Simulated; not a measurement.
**Ta3Au: one candidate structure**

Aim: relax Ta3Au from this start, Na3As type (P6_3/mmc, No. 194), and see where it ends.


Program: an electronic-structure code. Level of theory: DFT PBE, scalar-relativistic, plane waves, PAW. These are calculated values, not measurements.

## Step 1: The system as given

It takes space group P6_3/mmc (No. 194, hexagonal). Conventional cell: a = 4.661 Å, b = 4.661 Å, c = 8.142 Å, α = 90.00°, β = 90.00°, γ = 120.00°. Ta (site symmetry -6m2) has 3 Au at 2.69 Å and 6 Ta at 3.01 Å as nearest neighbours. Around Ta (site symmetry 3m) lie 4 Au at 2.71 to 3.01 Å and 7 Ta at 2.71 to 3.01 Å. Au (site symmetry -6m2) is surrounded by 11 Ta at 2.69 to 3.01 Å.

Coordinates:

```
Ta Au
1.0
     4.66057    0.00000    0.00000
    -2.33028    4.03617    0.00000
     0.00000    0.00000    8.14213
Ta Au
6 2
Cartesian
  0.0000 0.0000 2.0355
  0.0000 0.0000 6.1066
  0.0000 2.6908 4.7493
  2.3303 1.3454 0.6782
  0.0000 2.6908 7.4639
  2.3303 1.3454 3.3928
  0.0000 2.6908 2.0355
  2.3303 1.3454 6.1066
```

This is candidate A: Na3As type (P6_3/mmc, No. 194).

## Step 2: A first look at the start (candidate A)

input.yaml reads:

```yaml
crystal:
  lattice:
    - [4.660568305, 0.0, 0.0]
    - [-2.3302841525, 4.0361705482, 0.0]
    - [0.0, 0.0, 8.1421279082]
  atoms:
    - { symbol: Ta, position: [0.0, 0.0, 0.25] }
    - { symbol: Ta, position: [0.0, 0.0, 0.75] }
    - { symbol: Ta, position: [0.3333333333, 0.6666666667, 0.5833] }
    - { symbol: Ta, position: [0.6666666667, 0.3333333333, 0.0833] }
    - { symbol: Ta, position: [0.3333333333, 0.6666666667, 0.9167] }
    - { symbol: Ta, position: [0.6666666667, 0.3333333333, 0.4167] }
    - { symbol: Au, position: [0.3333333333, 0.6666666667, 0.25] }
    - { symbol: Au, position: [0.6666666667, 0.3333333333, 0.75] }
basis:
  ecutwfc: 420
kpoints:
  mp_grid: { grid: [6, 6, 2] }
hamiltonian:
  xc: pbe
scf:
  occupations: { method: gaussian, width: 0.1 }
  lower_state_search: "off"
output:
  forces: true
  stress: true
  eigenvalues: true
```

On the command line:

```sh
> dft run input.yaml --threads 1 --pin off --max-ram 2560MiB --backend cpu --events-out ev --progress --plain --runs-dir out
```

The program printed, shortened:

```text
[...]
SCF converged after 6 iterations
Free energy (F): -85889.341213 eV
[...]
E sigma→0 (E₀):  -85889.320983 eV
Entropy (-TS):   -0.040461 eV (-5.058 meV/atom)
Fermi energy:    17.903834 eV
[...]
--- Forces (eV/Å), atoms counted from 1 ---
  atom   1  Ta     0.00000000     0.00000000    -0.00000000
  atom   2  Ta    -0.00000000    -0.00000000     0.00000000
  atom   3  Ta     0.00000000     0.00000000    -1.19097825
  atom   4  Ta     0.00000000     0.00000000    -1.19097825
  atom   5  Ta    -0.00000000     0.00000000     1.19097825
  atom   6  Ta    -0.00000000     0.00000000     1.19097825
  atom   7  Au     0.00000000     0.00000000     0.00000000
  atom   8  Au     0.00000000     0.00000000    -0.00000000
[...]
--- Stress (GPa, compression-positive) ---
       -0.230723       0.000000       0.000000
        0.000000      -0.230723       0.000000
        0.000000       0.000000      -2.532927
  P = ⅓ Tr σ = -0.9981 GPa (-9.981 kbar)
--- Band table (eV; the first three rows and the last of 14) ---
[...]
```

It took 8 s on 1 thread of Arm Neoverse V1, shared host; peak memory 0.45 GiB.

Read-out: pressure -1.0 GPa, largest force 1.19 eV/Å, gap on this mesh none (metal). With stress or forces this large, a rough relaxation on a coarse mesh goes ahead of the careful one.

[end of part 1 of 4]
